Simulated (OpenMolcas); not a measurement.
**Tm³⁺ among point charges: CASSCF levels and susceptibility**

Aim: the splitting of the states of Tm³⁺ in the field of 8 point charges, its lowest levels with spin-orbit coupling and its magnetic susceptibility.

The numbers are computed with OpenMolcas 26.06 (state-averaged CASSCF, spin-orbit coupling by RASSI with atomic mean-field integrals), except any that are marked as measured or tabulated.

## (1) The atom as given

* Species: Tm³⁺ (thulium, Z = 69, 66 electrons)
* Basis: ANO-RCC-VDZP [7s6p4d2f1g], 68 functions
* Scalar Hamiltonian: DKH2, point nucleus
* Inactive shells: 1s 2s 2p 3s 3p 3d 4s 4p 4d 5s 5p
* Active space: 12 electrons in 7 orbitals (4f)
* Some configurations of this space: 4f¹²
* Orbitals: optimised for the highest spin of each parity, averaged over all roots

Outer shells as boxes (Hund's rule):

4f12
```
4f [↑↓][↑↓][↑↓][↑↓][↑↓][↑ ][↑ ]
```

The ion sits among 8 point charges of -2 e arranged as a square antiprism (D4d), 2.98 Å from the ion, with a polar angle of 49.9° against the regular 57.3°.

Each step is its own input file, run in one work folder so that later steps find the files of earlier ones. Labels, J, g values, rates, χT and fits are worked out afterwards by a script from the matrices that RASSI stores.

## (2) GATEWAY and SEWARD: basis and integrals

a.inp

```
&GATEWAY
Coord
1

Tm 0.0 0.0 0.0
Basis=ANO-RCC-VDZP
Group=NoSym
NoMove
AngMom=0.0 0.0 0.0
AMFI
XField
8 Angstrom 0
2.104434 0.871685 1.921437 -2.000000
-0.871685 2.104434 1.921437 -2.000000
-2.104434 -0.871685 1.921437 -2.000000
0.871685 -2.104434 1.921437 -2.000000
2.104434 -0.871685 -1.921437 -2.000000
0.871685 2.104434 -1.921437 -2.000000
-2.104434 0.871685 -1.921437 -2.000000
-0.871685 -2.104434 -1.921437 -2.000000
&SEWARD
```

On the command line:

```
$ OMP_NUM_THREADS=1 MOLCAS_MEM=2252 MOLCAS_PROJECT=a pymolcas a.inp > a.log
```

Output:

```text
Basis set label: TM.ANO-RCC...7S6P4D2F1G.

      Electronic valence basis set:
      ------------------
      Associated Effective Charge  69.000000 au
      Associated Actual Charge     69.000000 au
      Nuclear Model: Point charge

      Shell  nPrim  nBasis  Cartesian Spherical Contaminant
         s      25       7        X
         p      22       6        X
         d      15       4                 X
         f      11       2                 X
         g       4       1                 X
                  Relativistic Douglas-Kroll-Hess integrals:
                    - DKH order of Hamiltonian: 2
                    - DKH order of Properties : 0
                  Atomic mean-field integrals
```

## (3) Reference wave functions, triplets, 21 roots

a.inp

```
&RASSCF
FileOrb=start.orb
Symmetry=1
Spin=3
nActEl=12 0 0
Inactive=27
Ras2=7
CIRoot=21 21 1
SDav=21
CIMx=300
Iter=120 100
PrWF=0.3
OrbListing=Nothing
MaxOrb=0
>>> COPY $Project.JobIph JOB001
```

start.orb holds the contracted functions of the basis, ordered by shell, or the orbitals of the step before.

Output (excerpt; [...] marks lines left out):

```text
[...]
      Number of active orbitals                  7
[...]
      Spin quantum number                      1.0
[...]
      Active orbitals                            7
[...]
      Number of CSFs                            21
      Number of root(s) required                21
[...]
      Convergence after 20 iterations
[...]
      Natural orbitals and occupation numbers for root  1
      sym 1:   1.981682   1.640228   1.378089   2.000000   1.378089   1.640228   1.981682
      Natural orbitals and occupation numbers for root  2
      sym 1:   2.000000   1.627995   1.627995   1.978730   1.393274   1.393274   1.978730
      Natural orbitals and occupation numbers for root  3
      sym 1:   1.978730   1.393274   1.393274   1.978730   1.627995   1.627995   2.000000
::    RASSCF root number  1 Total energy: -13561.89903714
::    RASSCF root number  2 Total energy: -13561.89882116
::    RASSCF root number  3 Total energy: -13561.89882116
[...]
::    RASSCF root number 18 Total energy: -13561.86050780
::    RASSCF root number 19 Total energy: -13561.72963894
::    RASSCF root number 20 Total energy: -13561.72963894
::    RASSCF root number 21 Total energy: -13561.72578970
```

## (4) Reference wave functions, singlets, 28 roots

a.inp

```
&RASSCF
FileOrb=start.orb
Symmetry=1
Spin=1
nActEl=12 0 0
Inactive=27
Ras2=7
CIRoot=28 28 1
SDav=28
CIMx=300
Iter=120 100
PrWF=0.3
OrbListing=Nothing
MaxOrb=0
CIOnly
>>> COPY $Project.JobIph JOB002
```

On the command line:

```
$ OMP_NUM_THREADS=1 MOLCAS_MEM=2252 MOLCAS_PROJECT=a pymolcas a.inp > a.log
```

Output (excerpt; [...] marks lines left out):

```text
[...]
      Number of active orbitals                  7
[...]
      Spin quantum number                      0.0
[...]
      Active orbitals                            7
[...]
      Number of CSFs                            28
      Number of root(s) required                28
[...]
      Natural orbitals and occupation numbers for root  1
      sym 1:   1.894912   1.364922   1.985490   1.509352   1.985490   1.364922   1.894912
      Natural orbitals and occupation numbers for root  2
      sym 1:   1.929560   1.601223   1.469217   1.929560   1.469217   1.601223   2.000000
      Natural orbitals and occupation numbers for root  3
      sym 1:   2.000000   1.601223   1.601223   1.929560   1.469217   1.469217   1.929560
::    RASSCF root number  1 Total energy: -13561.85681546
::    RASSCF root number  2 Total energy: -13561.85659291
::    RASSCF root number  3 Total energy: -13561.85659291
[...]
::    RASSCF root number 25 Total energy: -13561.74078600
::    RASSCF root number 26 Total energy: -13561.73814419
::    RASSCF root number 27 Total energy: -13561.73814419
::    RASSCF root number 28 Total energy: -13561.52107620
```

CIOnly: the orbitals of an earlier block are kept, and only the CI is solved.

## (5) State interaction with spin-orbit coupling

a.inp

```
&RASSI
NrOfJobIphs=2 21 27
1 2 3 4 5 6 7 8 9 10 11 12 13 14 15 16 17 18 19 20 21
1 2 3 4 5 6 7 8 9 10 11 12 13 14 15 16 17 18 19 20 21 22 23 24 25 26 27
IphNames
JOB001
JOB002
EJob
SpinOrbit
DIPRint=1.0
SOCoupling=1000.0
Subsets=2
Property=9
'ANGMOM' 1 'ANGMOM' 2 'ANGMOM' 3 'MLTPL  1' 1 'MLTPL  1' 2 'MLTPL  1' 3
'AMFI' 1 'AMFI' 2 'AMFI' 3
SOProperty=3
'ANGMOM' 1 'ANGMOM' 2 'ANGMOM' 3
```

Output:

```text
SPIN-FREE ENERGIES:
  (Shifted by EMIN (a.u.) =     -13561.8990371406)

 SF State       Relative EMIN(au)   Rel lowest level(eV)    D:o, cm**(-1)      L_eff

     1             0.0000000000        0.0000000000              0.0000         5.0
     2             0.0002159769        0.0058770314             47.4015         5.0
     3             0.0002159769        0.0058770314             47.4015         5.0
     4             0.0008373437        0.0227852819            183.7757         5.0
     5             0.0008373437        0.0227852819            183.7757         5.0
     6             0.0017822768        0.0484982238            391.1646         5.0
     7             0.0017822768        0.0484982238            391.1646         5.0
     8             0.0028829407        0.0784488118            632.7323         5.0
     9             0.0028829529        0.0784491436            632.7350         5.0
    10             0.0037577528        0.1022536620            824.7314         5.0
    11             0.0037577528        0.1022536620            824.7314         5.0
    12             0.0370812898        1.0090332984           8138.4024         3.0
    13             0.0370812898        1.0090332984           8138.4024         3.0
    14             0.0380935463        1.0365782028           8360.5670         3.0
    15             0.0380935463        1.0365782028           8360.5670         3.0
    16             0.0384603539        1.0465595449           8441.0720         3.0
    17             0.0384603539        1.0465595449           8441.0720         3.0
    18             0.0385293373        1.0484366793           8456.2121         3.0
    22             0.0422216816        1.1489104851           9266.5880         4.0
    23             0.0424442353        1.1549664807           9315.4329         4.0
    24             0.0424442353        1.1549664807           9315.4329         4.0
    25             0.0429262186        1.1680819157           9421.2160         4.0
    26             0.0429263800        1.1680863059           9421.2514         4.0
    27             0.0429593143        1.1689824953           9428.4797         4.0
    28             0.0429593143        1.1689824953           9428.4797         4.0
    29             0.0433340211        1.1791787861           9510.7183         4.0
    30             0.0433340211        1.1791787861           9510.7183         4.0
    31             0.1278362549        3.4786017091          28056.8149         2.0
    32             0.1278362549        3.4786017091          28056.8149         2.0
    33             0.1298360107        3.5330178356          28495.7106         2.0
    34             0.1298360107        3.5330178356          28495.7106         2.0
    35             0.1310991151        3.5673886563          28772.9299         2.0
    36             0.1538865467        4.1874662605          33774.1931         6.0
    37             0.1540187729        4.1910643173          33803.2134         6.0
    38             0.1540187729        4.1910643173          33803.2134         6.0
    39             0.1544369117        4.2024424559          33894.9843         6.0
    40             0.1544369117        4.2024424559          33894.9843         6.0
    41             0.1552044557        4.2233283921          34063.4407         6.0
    42             0.1552044557        4.2233283921          34063.4407         6.0
    43             0.1564260555        4.2565698152          34331.5509         6.0
Eigenvalues of complex Hamiltonian:
   -----------------------------------
  (Shifted by EMIN (a.u.) =     -13561.8990371406)

 SO State       Relative EMIN(au)   Rel lowest level(eV)    D:o, cm**(-1)     J-value

     1            -0.0320444466        0.0000000000              0.0000         6.0
     2            -0.0319000627        0.0039288842             31.6886         5.9
     3            -0.0319000627        0.0039288842             31.6886         5.9
     4            -0.0314778892        0.0154168105            124.3450         5.7
     5            -0.0314778893        0.0154168100            124.3450         5.7
     6            -0.0308123542        0.0335269431            270.4130         5.3
     7            -0.0308123541        0.0335269431            270.4130         5.3
     8            -0.0299681104        0.0564999861            455.7031         4.6
     9            -0.0299681027        0.0565001963            455.7048         4.6
    10            -0.0290597233        0.0812184575            655.0710         3.7
    11            -0.0290597233        0.0812184575            655.0710         3.7
    12            -0.0283006658        0.1018734642            821.6649         2.0
    13            -0.0283006658        0.1018734642            821.6649         2.0
    14            -0.0000496660        0.8706223336           7022.0427         1.6
    15            -0.0000496341        0.8706232008           7022.0497         1.6
    16             0.0001793033        0.8768529055           7072.2956         4.0
    17             0.0002857767        0.8797501930           7095.6638         3.9
    18             0.0002857767        0.8797501931           7095.6638         3.9
    19             0.0004973437        0.8855072245           7142.0974         3.5
    20             0.0004973437        0.8855072244           7142.0974         3.5
    21             0.0005220584        0.8861797447           7147.5217         2.9
    22             0.0005220584        0.8861797447           7147.5217         2.9
    23             0.0063900240        1.0458552231           8435.3913         5.0
    24             0.0065733870        1.0508447851           8475.6348         4.9
    25             0.0065733870        1.0508447851           8475.6348         4.9
    26             0.0071103241        1.0654555873           8593.4789         4.6
    27             0.0071103240        1.0654555862           8593.4788         4.6
    28             0.0079451850        1.0881733096           8776.7096         4.1
    29             0.0079451850        1.0881733095           8776.7096         4.1
    30             0.0089334646        1.1150657693           8993.6120         3.3
    31             0.0089334671        1.1150658363           8993.6125         3.3
    32             0.0098066212        1.1388255695           9185.2477         1.8
    33             0.0098066212        1.1388255695           9185.2477         1.8
    34             0.0298022252        1.6829336749          13573.7755         4.0
    35             0.0299419358        1.6867353930          13604.4384         3.9
    36             0.0299419358        1.6867353930          13604.4384         3.9
    37             0.0303467677        1.6977514302          13693.2888         3.5
    38             0.0303467677        1.6977514299          13693.2888         3.5
    39             0.0309412238        1.7139274059          13823.7568         2.8
    40             0.0309412238        1.7139274059          13823.7568         2.8
    41             0.0315486934        1.7304574935          13957.0809         1.6
Weights of the five most important spin-orbit-free states for each spin-orbit state.

 SO State  Total energy (au)           Spin-free states, spin, and weights
 -------------------------------------------------------------------------------------------------------
    1        -0.032044       1 1.0  0.5400    2 1.0  0.2266    3 1.0  0.2266   36 0.0  0.0066   22 0.0  0.0001
    2        -0.031900       1 1.0  0.3222    2 1.0  0.2741    3 1.0  0.2489    4 1.0  0.0740    5 1.0  0.0740
    3        -0.031900       1 1.0  0.3222    3 1.0  0.2741    2 1.0  0.2489    4 1.0  0.0740    5 1.0  0.0740
    4        -0.031478       5 1.0  0.4731    3 1.0  0.2166    2 1.0  0.2166    6 1.0  0.0435    7 1.0  0.0435
    5        -0.031478       4 1.0  0.4731    3 1.0  0.2166    2 1.0  0.2166    7 1.0  0.0435    6 1.0  0.0435
    6        -0.030812       6 1.0  0.3899    5 1.0  0.2783    4 1.0  0.2783    8 1.0  0.0215    9 1.0  0.0215
    7        -0.030812       7 1.0  0.3899    5 1.0  0.2783    4 1.0  0.2783    8 1.0  0.0215    9 1.0  0.0215
    8        -0.029968       7 1.0  0.3452    6 1.0  0.3452    8 1.0  0.2883   10 1.0  0.0073   11 1.0  0.0073
    9        -0.029968       7 1.0  0.3452    6 1.0  0.3452    9 1.0  0.2883   11 1.0  0.0073   10 1.0  0.0073
   10        -0.029060       9 1.0  0.4169    8 1.0  0.4169   10 1.0  0.0811   11 1.0  0.0787   45 0.0  0.0033
   11        -0.029060       9 1.0  0.4169    8 1.0  0.4169   11 1.0  0.0811   10 1.0  0.0787   46 0.0  0.0033
   12        -0.028301      11 1.0  0.4968   10 1.0  0.4968   48 0.0  0.0032   47 0.0  0.0032    6 1.0  0.0000
```

These steps took 14 s in all on 1 thread of Arm Neoverse V1, shared host.

Spin-free states:

| state | degeneracy | E (cm-1) | free-ion L (%) |
| --- | --- | --- | --- |
| triplet | 1 | 0 | H (100) |
| triplet | 2 | 47 | H (100) |
| triplet | 2 | 184 | H (100) |
| triplet | 2 | 391 | H (100) |
| triplet | 2 | 633 | H (100) |
| triplet | 2 | 825 | H (100) |
| triplet | 2 | 8138 | F (100) |
| triplet | 2 | 8361 | F (100) |
| triplet | 2 | 8441 | F (100) |
| triplet | 1 | 8456 | F (100) |
| singlet | 1 | 9267 | G (100) |
| singlet | 2 | 9315 | G (100) |
| singlet | 2 | 9421 | G (100) |
| singlet | 2 | 9428 | G (100) |
| singlet | 2 | 9511 | G (100) |
| singlet | 2 | 28057 | D (100) |
| singlet | 2 | 28496 | D (100) |
| singlet | 1 | 28773 | D (100) |
| singlet | 1 | 33774 | I (100) |
| singlet | 2 | 33803 | I (100) |
| singlet | 2 | 33895 | I (100) |
| singlet | 2 | 34063 | I (100) |
| singlet | 2 | 34332 | I (100) |
| singlet | 2 | 34732 | I (100) |

With spin-orbit coupling:

```
E (cm-1)  Degeneracy  2S+1     J  abs mJ (%)                g
     0.0           1     3  6.00     0 (100)                 
    31.7           2     3  6.00     1 (100)   0.00 0.00 2.35
   124.3           2     3  6.00     2 (100)   0.00 0.00 4.69
   270.4           2     3  6.00     3 (100)   0.00 0.00 7.03
   455.7           2     3  6.00     4 (100)   0.00 0.00 9.35
   655.1           2     3  6.00     5 (100)  0.00 0.00 11.67
   821.7           2     3  6.00     6 (100)  0.00 0.00 13.99
    7022           2     3  4.01     4 (100)   0.00 0.00 8.98
    7072           1     3  4.00     0 (100)                 
    7096           2     3  4.00     1 (100)   0.00 0.00 2.22
    7142           2     3  4.00     2 (100)   0.00 0.00 4.47
    7148           2     3  4.01     3 (100)   0.00 0.00 6.72
    8435           1     3  5.00     0 (100)                 
    8476           2     3  5.00     1 (100)   0.00 0.00 2.05
    8593           2     3  5.00     2 (100)   0.00 0.00 4.10
    8777           2     3  4.99     3 (100)   0.00 0.00 6.15
    8994           2     3  5.00     4 (100)   0.00 0.00 8.21
    9185           2     3  5.00     5 (100)  0.00 0.00 10.32
   13574           1     3  4.00     0 (100)                 
   13604           2     3  4.00     1 (100)   0.00 0.00 1.91
   13693           2     3  4.00     2 (100)   0.00 0.00 3.81
   13824           2     3  4.00     3 (100)   0.00 0.00 5.72
   13957           2     3  4.00     4 (100)   0.00 0.00 7.74
   16597           2     3  3.01     3 (100)   0.00 0.00 6.58
```

The table of states holds 24 of 27 computed; the rest, higher up, is left out. Principal g values are given for doublets only; a zero marks a field direction without first-order Zeeman splitting.

Powder χT (cm³ K/mol): 0.63 at 2 K, 1.57 at 5 K, 3.05 at 10 K, 4.87 at 20 K, 6.20 at 50 K, 6.68 at 100 K, 6.85 at 150 K, 6.94 at 200 K, 6.99 at 250 K, 7.03 at 300 K.

Stevens parameters of the J = 6 multiplet, 822 cm⁻¹ wide (cm⁻¹): B20 = 7.721e+00, B40 = -8.249e-03, B60 = -1.074e-05.

Orbitals of the lowest block (energies include the constant potential of the surroundings):

| shell | space | energy (hartree) | mean occupation | ⟨r²⟩ (bohr²) |
| --- | --- | --- | --- | --- |
| 1s | inactive | -2188.4566 | 2.000 | 0.000516 |
| 2s | inactive | -372.8908 | 2.000 | 0.00843 |
| 2p | inactive | -329.9187 | 6.000 | 0.00688 |
| 3s | inactive | -84.6585 | 2.000 | 0.0555 |
| 3p | inactive | -71.3083 | 6.000 | 0.0558 |
| 3d | inactive | -54.3155 | 10.000 | 0.0468 |
| 4s | inactive | -16.4438 | 2.000 | 0.280 |
| 4p | inactive | -11.9390 | 6.000 | 0.317 |
| 4d | inactive | -5.7352 | 10.000 | 0.380 |
| 4f | RAS2 |  | 12.000 | 0.710 |
| 5s | inactive | -0.6919 | 2.000 | 1.71 |
| 5p | inactive | 0.5020 | 6.000 | 2.30 |

## (6) What came out

```
                                            quantity                                value
                                              method                               CASSCF
                              spin-free ground state  triplet, 1-fold in its orbital part
first state of the same spin within the active space                 triplet at 47.4 cm⁻¹
                                        lowest level                               1-fold
                                          next level                            31.7 cm⁻¹
                                         χT at 300 K                       7.03 cm³ K/mol
                           effective moment at 300 K                              7.50 μB
```

**Reading.** The spin-free ground state (triplet) comes to 100 % from free-ion H terms and keeps the highest spin of the shell. The singlets rest on orbitals optimised for another spin in at least one step, which raises them against the optimised states. Not all states of the active space went into the spin-orbit step. Point charges carry no covalency, so the field is a model and not that of real ligands.
